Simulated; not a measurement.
**C2H2GeN2: single points with varied inputs**

Aim: run C2H2GeN2 under a spread of inputs, and see what each costs and gives.

Program: an electronic-structure code, Gaussian basis. Level of theory: the settings change from run to run. These are calculated values, not measurements.

## (1) The geometry

The structure was relaxed beforehand with PBE0-D4 in a triple-zeta def2 set.

SMILES `N#[C][GeH2][C]#N`, 7 atoms, charge 0, spin multiplicity 1.

Atoms are counted from 1 here; the program's logs count them from 0.

Bond lengths: N1–C2 1.151 Å, C2–Ge3 1.914 Å, Ge3–C4 1.914 Å, Ge3–H6 1.523 Å, Ge3–H7 1.523 Å, C4–N5 1.151 Å. Angles: N1–C2–Ge3 178.3°, C2–Ge3–C4 106.1°, C2–Ge3–H6 108.9°, C2–Ge3–H7 108.9°, C4–Ge3–H6 108.9°, C4–Ge3–H7 108.9°, H6–Ge3–H7 114.9°, Ge3–C4–N5 178.3°.

## (2) CCSD(T)/def2-mTZVP

Set apart from the defaults: charge +1, multiplicity 2, restricted open-shell orbitals, 1 DIIS vectors.

Contents of in.yaml:

```yaml
crystal:
  periodic: [false, false, false]
  atoms:
    - {symbol: N, position_ang: [0.595612, -2.373777, 1.261022]}
    - {symbol: C, position_ang: [0.474653, -1.307418, 0.846035]}
    - {symbol: Ge, position_ang: [0.312214, 0.484581, 0.193175]}
    - {symbol: C, position_ang: [-0.989112, 0.421527, -1.209125]}
    - {symbol: N, position_ang: [-1.767358, 0.417272, -2.056641]}
    - {symbol: H, position_ang: [-0.213525, 1.371653, 1.313895]}
    - {symbol: H, position_ang: [1.648815, 0.918262, -0.393961]}
basis:
  gaussian: {orbitals: def2-mTZVP}
total_charge: 1
magnetization: {spin_polarized: false, initial_magnetization: 1}
hamiltonian: {xc: {name: HF}}
correlation: {method: ccsd_t, diis_vectors: 1}
```

Run with:

```console
$ dft run in.yaml --threads 4 --pin off --events-out ev --progress --plain --max-ram 10444MiB
```

What it wrote (excerpt; [...] marks lines left out):

```text
Functional definition: HF
  name "HF"
  cite "Fock, Z. Phys. 61, 126 (1930) doi:10.1007/BF01340294"
  parent pbe
[...]
1072 factors; integrals over basis functions are off by at most 4.2e-4 eV
[...]
mean field -61518.79771111 eV, -2260.7741169447 hartree, gradient 1.3e-6 eV, S^2 0.750000; 24 other end points of the search recorded, 0 dependent functions left out
[...]
determinant -61518.79771111 eV, -2260.7741169447 hartree, with singles and doubles -61539.28295781 eV, -2261.5269358753 hartree
determinant -61518.75963039 eV, -2260.7727175037 hartree, with singles and doubles -61539.18218951 eV, -2261.5232327087 hartree
determinant -61517.88738187 eV, -2260.7406629620 hartree, with singles and doubles -61539.04900992 eV, -2261.5183384491 hartree
determinant -61517.83507032 eV, -2260.7387405481 hartree, with singles and doubles -61539.22116772 eV, -2261.5246651315 hartree
determinant -61517.64205747 eV, -2260.7316474565 hartree, with singles and doubles -61538.79649006 eV, -2261.5090585154 hartree
determinant -61517.56512313 eV, -2260.7288201718 hartree, with singles and doubles -61538.85426979 eV, -2261.5111818812 hartree
determinant -61516.12044226 eV, -2260.6757291290 hartree, with singles and doubles -61538.72020088 eV, -2261.5062549396 hartree
determinant -61515.56439034 eV, -2260.6552945978 hartree, with singles and doubles -61537.38698507 eV, -2261.4572601625 hartree
determinant -61518.79771111 eV, -2260.7741169447 hartree, with singles and doubles -61539.35804420 eV, -2261.5296952493 hartree
determinant -61518.75963039 eV, -2260.7727175037 hartree, with singles and doubles -61539.21541578 eV, -2261.5244537517 hartree
determinant -61517.88738187 eV, -2260.7406629620 hartree, with singles and doubles -61539.20452127 eV, -2261.5240533858 hartree
determinant -61517.83507032 eV, -2260.7387405481 hartree, with singles and doubles -61539.27998242 eV, -2261.5268265318 hartree
determinant -61517.64205747 eV, -2260.7316474565 hartree, with singles and doubles -61538.79712975 eV, -2261.5090820234 hartree
determinant -61517.56512313 eV, -2260.7288201718 hartree, with singles and doubles -61539.07760937 eV, -2261.5193894595 hartree
[...]
13 core orbitals not correlated: weight in the atoms' cores, before any rotation towards them, 1.000 or more for the frozen orbitals, at most 0.000 for the correlated occupied ones
reference -61517.83507032 eV, -2260.7387405481 hartree; 17, 16 occupied and 88, 89 virtual orbitals, 1072 factors
second order -20.91436652 eV of doubles, -0.09501996 eV of singles
cycle   1  -19.56005331 eV  change    -2.9e0 eV  update   1.2e-1
[...]
cycle  36  -21.44490453 eV  change   -1.9e-6 eV  update   5.5e-6
perturbative correction -1.18746908 eV, -0.0436386839 hartree
WARN: these amplitudes may be one of several solutions (largest doubles amplitude 0.05, level shift 10.28 eV)
Total energy: -61540.46744393 eV, -2261.5704649374 hartree
```

It took 3.2 min on 4 threads of Intel Xeon Platinum 8488C, shared host; peak memory 1.6 GiB.

T1 0.040. The log holds a warning on this run.

## (3) B3LYP5/cc-pVDZ

This run has the search for lower states set to full.

in.yaml, as its differences from that of step 2:

```diff
@@ -11,6 +11,5 @@
 basis:
-  gaussian: {orbitals: def2-mTZVP}
-total_charge: 1
-magnetization: {spin_polarized: false, initial_magnetization: 1}
-hamiltonian: {xc: {name: HF}}
-correlation: {method: ccsd_t, diis_vectors: 1}
+  gaussian: {orbitals: cc-pVDZ}
+hamiltonian: {xc: {name: B3LYP5}}
+scf: {lower_state_search: full}
+output: {forces: true}
```

Same command.

What it wrote (excerpt; [...] marks lines left out):

```text
Functional definition: B3LYP5
  name "B3LYP5"
  cite "Stephens, Devlin, Chabalowski & Frisch, J. Phys. Chem. 98, 11623 (1994) doi:10.1021/j100096a001"
  cite "Becke, Phys. Rev. A 38, 3098 (1988) doi:10.1103/PhysRevA.38.3098"
  cite "Lee, Yang & Parr, Phys. Rev. B 37, 785 (1988) doi:10.1103/PhysRevB.37.785"
  cite "Vosko, Wilk & Nusair, Can. J. Phys. 58, 1200 (1980) doi:10.1139/p80-159"
[...]
954 factors; integrals over basis functions are off by at most 7.4e-4 eV
[...]
mean field -61597.64212922 eV, -2263.6715958676 hartree, gradient 5.2e-5 eV, S^2 0.000000; 0 other end points of the search recorded, 0 dependent functions left out
[...]
reference -61597.64235050 eV, -2263.6716039992 hartree; 30, 30 occupied and 63, 63 virtual orbitals, 954 factors
Total energy: -61597.64235050 eV, -2263.6716039992 hartree
Atom 0 at     0.595612    -2.373777     1.261022 Å, force     0.167710    -1.493073     0.579250 eV/Å
Atom 1 at     0.474653    -1.307418     0.846035 Å, force    -0.119681     1.186216    -0.445415 eV/Å
Atom 2 at     0.312214     0.484581     0.193175 Å, force     0.091636     0.149259     0.060301 eV/Å
Atom 3 at    -0.989112     0.421527    -1.209125 Å, force     0.863351     0.025097     0.934784 eV/Å
Atom 4 at    -1.767358     0.417272    -2.056641 Å, force    -1.089407    -0.008215    -1.185770 eV/Å
Atom 5 at    -0.213525     1.371653     1.313895 Å, force    -0.036976     0.089876     0.101946 eV/Å
Atom 6 at     1.648815     0.918262    -0.393961 Å, force     0.123367     0.050840    -0.045096 eV/Å
Dipole moment:     0.400558     0.652440     0.263585 e Å
```

Run time: 1.1 s. Hardware: 4 threads of Intel Xeon Platinum 8488C, shared host.

Largest force 1.610 eV/Å, dipole 3.89 D.

## (4) wPBEh/aug-cc-pVTZ

Set apart from the defaults: the search for lower states set to off.

in.yaml, as its differences from that of step 3:

```diff
@@ -11,5 +11,5 @@
 basis:
-  gaussian: {orbitals: cc-pVDZ}
-hamiltonian: {xc: {name: B3LYP5}}
-scf: {lower_state_search: full}
+  gaussian: {orbitals: aug-cc-pVTZ}
+hamiltonian: {xc: {name: wPBEh}}
+scf: {lower_state_search: off}
 output: {forces: true}
```

Launched as before.

What it wrote (excerpt; [...] marks lines left out):

```text
Functional definition: wPBEh
  name "wPBEh"
  cite "Heyd, Scuseria & Ernzerhof, J. Chem. Phys. 118, 8207 (2003) doi:10.1063/1.1564060"
  cite "Krukau, Vydrov, Izmaylov & Scuseria, J. Chem. Phys. 125, 224106 (2006) doi:10.1063/1.2404663"
  cite "Heyd & Scuseria, J. Chem. Phys. 120, 7274 (2004) doi:10.1063/1.1668634"
  cite "Ernzerhof & Perdew, J. Chem. Phys. 109, 3313 (1998) doi:10.1063/1.476928"
  cite "Perdew, Burke & Ernzerhof, Phys. Rev. Lett. 77, 3865 (1996) doi:10.1103/PhysRevLett.77.3865"
  parent pbe
[...]
1433 factors; their error is unknown
118 factors; integrals over basis functions are off by at most 1.6e-6 eV
[...]
mean field -61593.30856585 eV, -2263.5123403511 hartree, gradient 1.1e-6 eV, S^2 0.000000; 0 other end points of the search recorded, 0 dependent functions left out
[...]
reference -61593.30862859 eV, -2263.5123426564 hartree; 30, 30 occupied and 259, 259 virtual orbitals, 1433 factors
Total energy: -61593.30862859 eV, -2263.5123426564 hartree
Atom 0 at     0.595612    -2.373777     1.261022 Å, force     0.000334     0.024115    -0.006037 eV/Å
Atom 1 at     0.474653    -1.307418     0.846035 Å, force     0.007011    -0.037540     0.017611 eV/Å
Atom 2 at     0.312214     0.484581     0.193175 Å, force     0.017888     0.029137     0.011771 eV/Å
Atom 3 at    -0.989112     0.421527    -1.209125 Å, force    -0.027836     0.003620    -0.031315 eV/Å
Atom 4 at    -1.767358     0.417272    -2.056641 Å, force     0.017111     0.004300     0.017517 eV/Å
Atom 5 at    -0.213525     1.371653     1.313895 Å, force     0.012067    -0.016520    -0.022492 eV/Å
Atom 6 at     1.648815     0.918262    -0.393961 Å, force    -0.026576    -0.007112     0.012945 eV/Å
Dipole moment:     0.430576     0.701335     0.283339 e Å
Checks for a lower state left out: stability, starts, cluster_reference, orbital_swaps, neighbouring_geometries, increment
```

It took 4.1 s on 4 threads of Intel Xeon Platinum 8488C, shared host; peak memory 1.1 GiB.

Largest force 0.042 eV/Å, dipole 4.18 D.

## (5) PBE/cc-pVTZ

This run has charge -1, multiplicity 2, a grid of angular degree 47, D3(BJ) dispersion.

in.yaml, as its differences from that of step 4:

```diff
@@ -11,5 +11,6 @@
 basis:
-  gaussian: {orbitals: aug-cc-pVTZ}
-hamiltonian: {xc: {name: wPBEh}}
-scf: {lower_state_search: off}
+  gaussian: {orbitals: cc-pVTZ, final_grid: {core_spheres: 20, valence_spheres: 16, degree: 47}}
+total_charge: -1
+magnetization: {spin_polarized: true, initial_magnetization: 1}
+hamiltonian: {xc: {name: PBE}, dispersion: d3bj}
 output: {forces: true}
```

The command is unchanged.

What it wrote (excerpt; [...] marks lines left out):

```text
Functional definition: PBE
  name "PBE"
  cite "Perdew, Burke & Ernzerhof, Phys. Rev. Lett. 77, 3865 (1996) doi:10.1103/PhysRevLett.77.3865"
  parent pbe
[...]
1155 factors; their error is unknown
[...]
mean field -61590.95390370 eV, -2263.4258081131 hartree, gradient 1.4e-8 eV, S^2 0.751544; 12 other end points of the search recorded, 0 dependent functions left out
[...]
reference -61590.95394221 eV, -2263.4258095282 hartree; 31, 30 occupied and 160, 161 virtual orbitals, 1155 factors
Total energy: -61591.10564812 eV, -2263.4313846174 hartree
Atom 0 at     0.595612    -2.373777     1.261022 Å, force     0.220430    -3.979122     1.296719 eV/Å
Atom 1 at     0.474653    -1.307418     0.846035 Å, force     0.303841     4.149748    -0.770320 eV/Å
Atom 2 at     0.312214     0.484581     0.193175 Å, force    -0.649312    -1.057619    -0.427277 eV/Å
Atom 3 at    -0.989112     0.421527    -1.209125 Å, force     2.905160     1.077168     2.881991 eV/Å
Atom 4 at    -1.767358     0.417272    -2.056641 Å, force    -2.867241    -0.332082    -3.038442 eV/Å
Atom 5 at    -0.213525     1.371653     1.313895 Å, force    -0.797392     0.275684     0.799859 eV/Å
Atom 6 at     1.648815     0.918262    -0.393961 Å, force     0.884514    -0.133778    -0.742529 eV/Å
Dipole moment:     0.454296     0.739971     0.298948 e Å
```

Run time: 23 s. Hardware: 4 threads of Intel Xeon Platinum 8488C, shared host; peak memory 0.61 GiB.

Largest force 4.232 eV/Å, ⟨S²⟩ 0.752.

## (6) BHLYP/6-31G

Set apart from the defaults: D3(BJ) with three-body dispersion.

in.yaml, as its differences from that of step 5:

```diff
@@ -11,6 +11,4 @@
 basis:
-  gaussian: {orbitals: cc-pVTZ, final_grid: {core_spheres: 20, valence_spheres: 16, degree: 47}}
-total_charge: -1
-magnetization: {spin_polarized: true, initial_magnetization: 1}
-hamiltonian: {xc: {name: PBE}, dispersion: d3bj}
+  gaussian: {orbitals: 6-31G}
+hamiltonian: {xc: {name: BHLYP}, dispersion: d3bjatm}
 output: {forces: true}
```

The command is unchanged.

What it wrote (excerpt; [...] marks lines left out):

```text
Functional definition: BHLYP
  name "BHLYP"
  cite "Becke, J. Chem. Phys. 98, 1372 (1993) doi:10.1063/1.464304"
  cite "Becke, Phys. Rev. A 38, 3098 (1988) doi:10.1103/PhysRevA.38.3098"
  cite "Lee, Yang & Parr, Phys. Rev. B 37, 785 (1988) doi:10.1103/PhysRevB.37.785"
[...]
832 factors; integrals over basis functions are off by at most 4.3e-4 eV
[...]
mean field -61588.37470339 eV, -2263.3310242500 hartree, gradient 6.9e-6 eV, S^2 0.000000; 0 other end points of the search recorded, 0 dependent functions left out
[...]
reference -61588.37485804 eV, -2263.3310299333 hartree; 30, 30 occupied and 39, 39 virtual orbitals, 832 factors
Total energy: -61588.60974515 eV, -2263.3396618751 hartree
Atom 0 at     0.595612    -2.373777     1.261022 Å, force     0.107626    -1.059975     0.398756 eV/Å
Atom 1 at     0.474653    -1.307418     0.846035 Å, force    -0.113843     1.241357    -0.453688 eV/Å
Atom 2 at     0.312214     0.484581     0.193175 Å, force    -0.064001    -0.104247    -0.042116 eV/Å
Atom 3 at    -0.989112     0.421527    -1.209125 Å, force     0.901668     0.041875     0.972112 eV/Å
Atom 4 at    -1.767358     0.417272    -2.056641 Å, force    -0.771578    -0.021492    -0.835667 eV/Å
Atom 5 at    -0.213525     1.371653     1.313895 Å, force     0.049089    -0.067998    -0.092167 eV/Å
Atom 6 at     1.648815     0.918262    -0.393961 Å, force    -0.108959    -0.029521     0.052770 eV/Å
Dipole moment:     0.435780     0.709812     0.286764 e Å
```

Wall time 0.9 s (4 threads of Intel Xeon Platinum 8488C, shared host).

Largest force 1.327 eV/Å, dipole 4.23 D.

## (7) wB97/STO-3G

in.yaml, as its differences from that of step 6:

```diff
@@ -11,4 +11,3 @@
 basis:
-  gaussian: {orbitals: 6-31G}
-hamiltonian: {xc: {name: BHLYP}, dispersion: d3bjatm}
-output: {forces: true}
+  gaussian: {orbitals: STO-3G}
+hamiltonian: {xc: {name: wB97}}
```

Same command.

What it wrote (excerpt; [...] marks lines left out):

```text
Functional definition: wB97
  name "wB97"
  cite "Chai & Head-Gordon, J. Chem. Phys. 128, 084106 (2008) doi:10.1063/1.2834918"
  cite "Becke, J. Chem. Phys. 107, 8554 (1997) doi:10.1063/1.475007"
[...]
  # The coefficients of nought are those of the uniform gas.
[...]
      + integral(e_c_pw_opposite_spin*poly(b97_u_opposite, 1, cos1, cos2, cos3, cos4))
480 factors; integrals over basis functions are off by at most 3.3e-5 eV
186 factors; integrals over basis functions are off by at most 1.7e-6 eV
[...]
mean field -60890.66441612 eV, -2237.6906441177 hartree, gradient 1.8e-5 eV, S^2 0.000000; 0 other end points of the search recorded, 0 dependent functions left out
reference -60890.66441129 eV, -2237.6906439400 hartree; 30, 30 occupied and 10, 10 virtual orbitals, 480 factors
Total energy: -60890.66441129 eV, -2237.6906439400 hartree
```

Wall time 0.65 s (4 threads of Intel Xeon Platinum 8488C, shared host).

## (8) rPW86-PBE/def2-mTZVP

This run has charge -1, multiplicity 2, rVV10 dispersion, the search for lower states set to off.

in.yaml, as its differences from that of step 7:

```diff
@@ -11,3 +11,6 @@
 basis:
-  gaussian: {orbitals: STO-3G}
-hamiltonian: {xc: {name: wB97}}
+  gaussian: {orbitals: def2-mTZVP}
+total_charge: -1
+magnetization: {spin_polarized: true, initial_magnetization: 1}
+hamiltonian: {xc: {name: rPW86-PBE}, dispersion: rvv10}
+scf: {lower_state_search: off}
```

Same command.

What it wrote (excerpt; [...] marks lines left out):

```text
Functional definition: rPW86-PBE+rVV10
  name "rPW86-PBE+rVV10"
  cite "Murray, Lee & Langreth, J. Chem. Theory Comput. 5, 2754 (2009) doi:10.1021/ct900365q"
  cite "Perdew, Burke & Ernzerhof, Phys. Rev. Lett. 77, 3865 (1996) doi:10.1103/PhysRevLett.77.3865"
  cite "Vydrov & Van Voorhis, J. Chem. Phys. 133, 244103 (2010) doi:10.1063/1.3521275"
  cite "Sabatini, Gorni & de Gironcoli, Phys. Rev. B 87, 041108(R) (2013) doi:10.1103/PhysRevB.87.041108"
  parent "pbe"
[...]
1075 factors; their error is unknown
[...]
mean field -61631.35580863 eV, -2264.9105507337 hartree, gradient 7.9e-7 eV, S^2 0.751166; 0 other end points of the search recorded, 0 dependent functions left out
reference -61631.35591415 eV, -2264.9105546115 hartree; 31, 30 occupied and 87, 88 virtual orbitals, 1075 factors
Total energy: -61631.35591415 eV, -2264.9105546115 hartree
Checks for a lower state left out: stability, starts, cluster_reference, orbital_swaps, neighbouring_geometries, increment
```

Wall time 1.8 s (4 threads of Intel Xeon Platinum 8488C, shared host).

⟨S²⟩ 0.751.

## (9) PBE-QIDH/def2-SVPD

Options: charge +1, multiplicity 2.

in.yaml, as its differences from that of step 8:

```diff
@@ -11,6 +11,5 @@
 basis:
-  gaussian: {orbitals: def2-mTZVP}
-total_charge: -1
+  gaussian: {orbitals: def2-SVPD}
+total_charge: 1
 magnetization: {spin_polarized: true, initial_magnetization: 1}
-hamiltonian: {xc: {name: rPW86-PBE}, dispersion: rvv10}
-scf: {lower_state_search: off}
+hamiltonian: {xc: {name: PBE-QIDH}}
```

The command is unchanged.

What it wrote (excerpt; [...] marks lines left out):

```text
Functional definition: PBE-QIDH
  name "PBE-QIDH"
  cite "Brémond, Sancho-García, Pérez-Jiménez & Adamo, J. Chem. Phys. 141, 031101 (2014) doi:10.1063/1.4890314"
  cite "Perdew, Burke & Ernzerhof, Phys. Rev. Lett. 77, 3865 (1996) doi:10.1103/PhysRevLett.77.3865"
[...]
1327 factors; integrals over basis functions are off by at most 1.0e-3 eV
[...]
mean field -61547.53926052 eV, -2261.8303494035 hartree, gradient 3.3e-6 eV, S^2 0.757913; 8 other end points of the search recorded, 0 dependent functions left out
13 core orbitals not correlated: weight in the atoms' cores, before any rotation towards them, 1.000 or more for the frozen orbitals, at most 0.000 for the correlated occupied ones
reference -61547.53927377 eV, -2261.8303498904 hartree; 17, 16 occupied and 104, 105 virtual orbitals, 1327 factors
second order -23.31678379 eV of doubles, -0.00000000 eV of singles
Total energy: -61555.31153503 eV, -2262.1159752236 hartree
```

Run time: 16 s. Hardware: 4 threads of Intel Xeon Platinum 8488C, shared host; peak memory 0.61 GiB.

⟨S²⟩ 0.758.

## (10) wB97M-V/aug-pcseg-2

in.yaml, as its differences from that of step 9:

```diff
@@ -11,5 +11,3 @@
 basis:
-  gaussian: {orbitals: def2-SVPD}
-total_charge: 1
-magnetization: {spin_polarized: true, initial_magnetization: 1}
-hamiltonian: {xc: {name: PBE-QIDH}}
+  gaussian: {orbitals: aug-pcseg-2}
+hamiltonian: {xc: {name: wB97M-V}}
```

Same command.

What it wrote (excerpt; [...] marks lines left out):

```text
Functional definition: wB97M-V
  name "wB97M-V"
  cite "Mardirossian & Head-Gordon, J. Chem. Phys. 144, 214110 (2016) doi:10.1063/1.4952647"
  cite "Becke, J. Chem. Phys. 107, 8554 (1997) doi:10.1063/1.475007"
  cite "Vydrov & Van Voorhis, J. Chem. Phys. 133, 244103 (2010) doi:10.1063/1.3521275"
  # Of w^i u^j: cxij and so on, Table III.
[...]
  gx(w, u) = 1 - cx + cx01*u + cx10*w
  gss(w, u) = css00 + css04*u^4 + css10*w + css20*w^2 + css43*w^4*u^3
  gos(w, u) = cos00 + cos10*w + (cos20 + cos21*u)*w^2 + (cos60 + cos61*u)*w^6
[...]
      + integral(e_c_pw_mod_opposite_spin*gos(b97_w_opposite, b97_u_opposite)) + vv10(b, c)
1346 factors; their error is unknown
529 factors; integrals over basis functions are off by at most 2.8e-5 eV
[...]
mean field -61601.51766615 eV, -2263.8140192225 hartree, gradient 8.6e-5 eV, S^2 0.000000; 0 other end points of the search recorded, 0 dependent functions left out
reference -61601.51774132 eV, -2263.8140219852 hartree; 30, 30 occupied and 259, 259 virtual orbitals, 1346 factors
Total energy: -61601.51774132 eV, -2263.8140219852 hartree
```

Run time: 8 s. Hardware: 4 threads of Intel Xeon Platinum 8488C, shared host; peak memory 0.98 GiB.

## (11) The runs in one table

```
               level  charge  multiplicity  geometry  functions  energy (eV)     time
  CCSD(T)/def2-mTZVP       1             2   relaxed        118   -61540.467  3.2 min
      B3LYP5/cc-pVDZ       0             1   relaxed         93   -61597.642    1.1 s
   wPBEh/aug-cc-pVTZ       0             1   relaxed        289   -61593.309    4.1 s
         PBE/cc-pVTZ      -1             2   relaxed        191   -61591.106     23 s
         BHLYP/6-31G       0             1   relaxed         69   -61588.610    0.9 s
         wB97/STO-3G       0             1   relaxed         40   -60890.664   0.65 s
rPW86-PBE/def2-mTZVP      -1             2   relaxed        118   -61631.356    1.8 s
  PBE-QIDH/def2-SVPD       1             2   relaxed        134   -61555.312     16 s
 wB97M-V/aug-pcseg-2       0             1   relaxed        289   -61601.518      8 s
```

## (12) Summary of results

```
                                         quantity                        value
                                             runs                            9
                                         quickest          wB97/STO-3G, 0.65 s
                                          slowest  CCSD(T)/def2-mTZVP, 3.2 min
spread of total energies, same state and geometry                     710.9 eV
                  dipole, same state and geometry               3.89 to 4.23 D
```

What this shows: CCSD(T)/def2-mTZVP took 299 times as long as wB97/STO-3G. The jobs differ in tasks and options as well as level. The totals spread over 711 eV; they can't be compared across methods or bases. At the PBE0-D4/def2-TZVP geometry and in the same state, runs without warnings or point charges leave forces up to 1.61 eV/Å (B3LYP5/cc-pVDZ). At that geometry and state the dipole changes by 9 % between the lowest and highest value.
